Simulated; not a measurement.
# GeNH₂ (quartet): wave-function methods side by side at distance Ge1–N2 = 4.380 Å, cc-pVDZ, part 2 of 2

Gaussian basis; cc-pVDZ, core rule «outside noble gas», up to 15 orbitals frozen.

**11. CASSCF and MRCISD+Q, 11 electrons in 10 orbitals**

in.yaml

```yaml
crystal:
  periodic: [false, false, false]
  atoms:
    - {symbol: Ge, position_ang: [0.000000, 0.000000, 3.581958]}
    - {symbol: N, position_ang: [0.000000, 0.000000, -0.798042]}
    - {symbol: H, position_ang: [0.000000, 0.830871, -1.391958]}
    - {symbol: H, position_ang: [0.000000, -0.830871, -1.391958]}
basis:
  gaussian: {orbitals: cc-pVDZ}
magnetization: {spin_polarized: false, initial_magnetization: 3}
correlation: {method: fic_mrcisd_q, electrons: outside_noble_gas, active_space: {window: {electrons: 11, orbitals: 10}, shells: [{species: Ge, l: s, shell: 4}, {species: Ge, l: p, shell: 4}, {species: H, l: s, shell: 1}, {species: "N", l: s, shell: 2}, {species: "N", l: p, shell: 2}]}}
```

On the command line:

```
$ dft run in.yaml --threads 1 --pin off --events-out ev --progress --plain --max-ram 2393MiB
```

The program printed (excerpt; [...] marks lines left out):

```text
Functional definition: HF
  name "HF"
  cite "Fock, Z. Phys. 61, 126 (1930) doi:10.1007/BF01340294"
  parent pbe
[...]
929 factors; integrals over basis functions are off by at most 1.8e-7 eV
[...]
mean field -57983.46454648 eV, -2130.8530194792 hartree, gradient 1.1e-6 eV, S^2 3.750000; 12 other end points of the search recorded, 0 dependent functions left out
reference -57983.46454648 eV, -2130.8530194792 hartree; 22, 19 occupied and 29, 32 virtual orbitals, 929 factors
state -57985.09060033 eV, -2130.9127758560 hartree
contracted CI cycle   1: correlation 0.00000000 eV, 0.0000000000 hartree, residual 1.87e1 eV
contracted CI cycle   2: correlation -4.20013607 eV, -0.1543521535 hartree, residual 3.46e0 eV
contracted CI cycle   3: correlation -4.33430208 eV, -0.1592826637 hartree, residual 6.98e-1 eV
contracted CI cycle   4: correlation -4.34049304 eV, -0.1595101772 hartree, residual 1.60e-1 eV
contracted CI cycle   5: correlation -4.34078370 eV, -0.1595208586 hartree, residual 3.90e-2 eV
contracted CI cycle   6: correlation -4.34080205 eV, -0.1595215330 hartree, residual 9.12e-3 eV
contracted CI cycle   7: correlation -4.34080302 eV, -0.1595215688 hartree, residual 2.20e-3 eV
contracted CI cycle   8: correlation -4.34080308 eV, -0.1595215709 hartree, residual 4.77e-4 eV
state -57985.09060033 eV, -2130.9127758560 hartree; corrected -57989.73947606 eV, -2131.0836188882 hartree
Total energy: -57989.73947606 eV, -2131.0836188882 hartree
Checks for a lower state left out: starts, orbital_swaps
```

It took 12 s on 1 thread of Arm Neoverse V1, shared host; peak memory 0.55 GiB.

From the report: 6,300 determinants; active occupations 2.00, 1.98, 1.98, 1.97, 1.00, 1.00, 1.00, 0.03, 0.02, 0.02.

**12. CASSCF and NEVPT2, 11 electrons in 10 orbitals**

in.yaml

```yaml
crystal:
  periodic: [false, false, false]
  atoms:
    - {symbol: Ge, position_ang: [0.000000, 0.000000, 3.581958]}
    - {symbol: N, position_ang: [0.000000, 0.000000, -0.798042]}
    - {symbol: H, position_ang: [0.000000, 0.830871, -1.391958]}
    - {symbol: H, position_ang: [0.000000, -0.830871, -1.391958]}
basis:
  gaussian: {orbitals: cc-pVDZ}
magnetization: {spin_polarized: false, initial_magnetization: 3}
correlation: {method: sc_nevpt2, electrons: outside_noble_gas, active_space: {window: {electrons: 11, orbitals: 10}, shells: [{species: Ge, l: s, shell: 4}, {species: Ge, l: p, shell: 4}, {species: H, l: s, shell: 1}, {species: "N", l: s, shell: 2}, {species: "N", l: p, shell: 2}]}}
```

Launched as before.

The program printed (excerpt; [...] marks lines left out):

```text
Functional definition: HF
  name "HF"
  cite "Fock, Z. Phys. 61, 126 (1930) doi:10.1007/BF01340294"
  parent pbe
[...]
929 factors; integrals over basis functions are off by at most 1.8e-7 eV
[...]
mean field -57983.46454648 eV, -2130.8530194792 hartree, gradient 1.1e-6 eV, S^2 3.750000; 12 other end points of the search recorded, 0 dependent functions left out
reference -57983.46454648 eV, -2130.8530194792 hartree; 22, 19 occupied and 29, 32 virtual orbitals, 929 factors
state -57985.09060033 eV, -2130.9127758560 hartree
state -57985.09060033 eV, -2130.9127758560 hartree; corrected -57988.79896643 eV, -2131.0490557967 hartree
Total energy: -57988.79896643 eV, -2131.0490557967 hartree
Checks for a lower state left out: starts, orbital_swaps
```

Wall time 8.5 s (1 thread of Arm Neoverse V1, shared host).

From the report: 6,300 determinants; active occupations 2.00, 1.98, 1.98, 1.97, 1.00, 1.00, 1.00, 0.03, 0.02, 0.02.

**13. How many determinants matter**

Natural occupations of the CASSCF valence state about the gap (report; correlated orbitals 2 to 10): 1.978, 1.976, 1.967, 1.000, 1.000, 1.000, 0.033, 0.024, 0.024. The count of effectively unpaired electrons, Σ n²(2 − n)², is 3.02; a single determinant of this spin has 3.

**14. All levels against the top one**

The yardstick is UCCSDT(Q), where the cluster series has nearly closed. Rows without a time come out of other runs: HF, MP2 and CCSD of CCSD(T), CCSDT of CCSDT(Q), CASSCF and MRCISD of the multireference runs.

Differences are taken before rounding.

```tsv
method	energy from the lowest RHF (meV)	from UCCSDT(Q) (meV)	time
RHF	0.0	+6273.6	
UHF	-208.7	+6064.9	
RMP2	-5188.9	+1084.6	
UMP2	-5199.4	+1074.1	
CISD	-5724.8	+548.8	6.5 s
RCCSD	-6147.7	+125.9	
UCCSD	-6160.6	+112.9	
RCCSD(T)	-6240.6	+33.0	9 s
UCCSD(T)	-6250.5	+23.1	9.5 s
BCCD(T)	-6240.6	+33.0	9.5 s
RCCSDT	-6257.4	+16.2	
UCCSDT	-6266.9	+6.6	
RCCSDT(Q)	-6264.1	+9.5	28 s
UCCSDT(Q)	-6273.6	0	27 s
CASSCF pair	-540.5	+5733.1	
NEVPT2 pair	-5260.2	+1013.4	7.5 s
MRCISD pair	-5795.3	+478.2	
MRCISD+Q pair	-6264.5	+9.1	8 s
CASSCF valence	-1626.1	+4647.5	
NEVPT2 valence	-5334.5	+939.1	8.5 s
MRCISD valence	-5966.9	+306.7	
MRCISD+Q valence	-6275.0	-1.4	12 s
```

Among the levels timed on like hardware and quicker than the yardstick, those that no quicker one beats, quickest first: CISD (6.5 s, +548.8 meV); MRCISD+Q pair (8 s, +9.1 meV); MRCISD+Q valence (12 s, -1.4 meV).

**15. Outcome**

This closing draws on all 2 parts.

| quantity | value |
| --- | --- |
| UCCSDT(Q) below the RHF energy | -6.2736 eV |
| RMP2 from UCCSDT(Q) | +1084.6 meV |
| UMP2 from UCCSDT(Q) | +1074.1 meV |
| RCCSD from UCCSDT(Q) | +125.9 meV |
| RCCSD(T) from UCCSDT(Q) | +33.0 meV |
| UCCSD(T) from UCCSDT(Q) | +23.1 meV |
| RCCSDT(Q) from UCCSDT(Q) | +9.5 meV |
| NEVPT2 pair from UCCSDT(Q) | +1013.4 meV |
| MRCISD+Q pair from UCCSDT(Q) | +9.1 meV |
| NEVPT2 valence from UCCSDT(Q) | +939.1 meV |
| levels within 1 kcal/mol (43 meV) | RCCSD(T), UCCSD(T), BCCD(T), RCCSDT, UCCSDT, RCCSDT(Q), MRCISD+Q pair, MRCISD+Q valence |
| T1 diagnostic | 0.016 |
| effectively unpaired electrons | 3.02 |

What this shows: RCCSD(T) misses by +33.0 meV, 0.5 % of the correlation energy. One determinant dominates. Of the multireference levels listed MRCISD+Q valence comes nearest in total energy (-1.4 meV), which doesn't show that its space is the better one. These misses are within one basis, not against nature; the frozen cores of restricted and unrestricted runs differ, which can shift their rows.

For cost: MRCISD+Q valence gets within 1.4 meV in 12 s, where UCCSDT(Q) took 27 s; the quickest level in the cost chart, CISD, takes 6.5 s and misses by 548.8 meV.
